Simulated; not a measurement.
RbAsO3: convergence with smearing width

Crystal: RbAsO3.

```
CELL_PARAMETERS angstrom
3.93942 0.00000 0.00000
0.00000 3.93942 0.00000
0.00000 0.00000 3.93942
ATOMIC_POSITIONS crystal
Rb 0.00171 0.99809 0.99414
As 0.49942 0.50086 0.49243
O 0.00928 0.50060 0.49427
O 0.50805 0.00214 0.50641
O 0.49706 0.50305 0.01472
```

The cell comes from a database or a generator and needn't be the stable form of this composition.

The cell isn't the ideal one: atoms moved at random, drawn with an rms of 0.05 Å.

* Program: an electronic-structure code
* Task: convergence study
* Functional: r2SCAN
* Potentials or basis: built-in PAW
* Cutoff: 500 eV (not typed: the program's choice for these potentials)
* k mesh: 5 × 5 × 5
* Occupations: fermi-dirac, width 0.3 eV
* Spin: no spin polarisation

These are the settings of the first run; the series varies smearing width, with any setting tied to it.

Hardware: 2 threads of Arm Neoverse V2, on a shared host.

Problem. The values tried are 0.3 eV, 0.2 eV, 0.15 eV, 0.1 eV, 0.05 eV, 0.025 eV, 0.01 eV, 0.005 eV, loosest first. From which on does the energy stay within 1 meV/atom of the tightest run that finished?

Solution. From 0.025 eV on.

| smearing width | energy less the tightest run, at zero smearing (meV/atom) | pressure (GPa) | largest force (eV/Å) | SCF cycles | CPU time (s) | peak memory (GiB) |
| --- | --- | --- | --- | --- | --- | --- |
| 0.3 eV | -13.49 | -4.02 | 0.532 | 9 | 26 | 0.46 |
| 0.2 eV | -7.94 | -4.75 | 0.544 | 10 | 30 | 0.46 |
| 0.15 eV | -5.53 | -5.10 | 0.554 | 10 | 30 | 0.46 |
| 0.1 eV | -3.44 | -5.47 | 0.567 | 10 | 27 | 0.45 |
| 0.05 eV | -1.30 | -5.82 | 0.582 | 10 | 30 | 0.45 |
| 0.025 eV | -0.37 | -5.97 | 0.589 | 9 | 26 | 0.45 |
| 0.01 eV | -0.07 | -6.17 | 0.597 | 10 | 27 | 0.46 |
| 0.005 eV | 0.00 | -6.35 | 0.605 | 10 | 27 | 0.45 |

Not settled before the last step: the pressure (to 0.1 GPa), the largest force (to 0.005 eV/Å). Narrower smearing needs a denser k mesh, so at a fixed mesh the narrowest width isn't the most accurate. The tightest run that finished is the yardstick and may itself not be fully converged.

Caveat, for the tightest run too: the PAW data sets come from PBE, with cores solved anew for the run's functional, which leaves a small shift of forces and pressure.
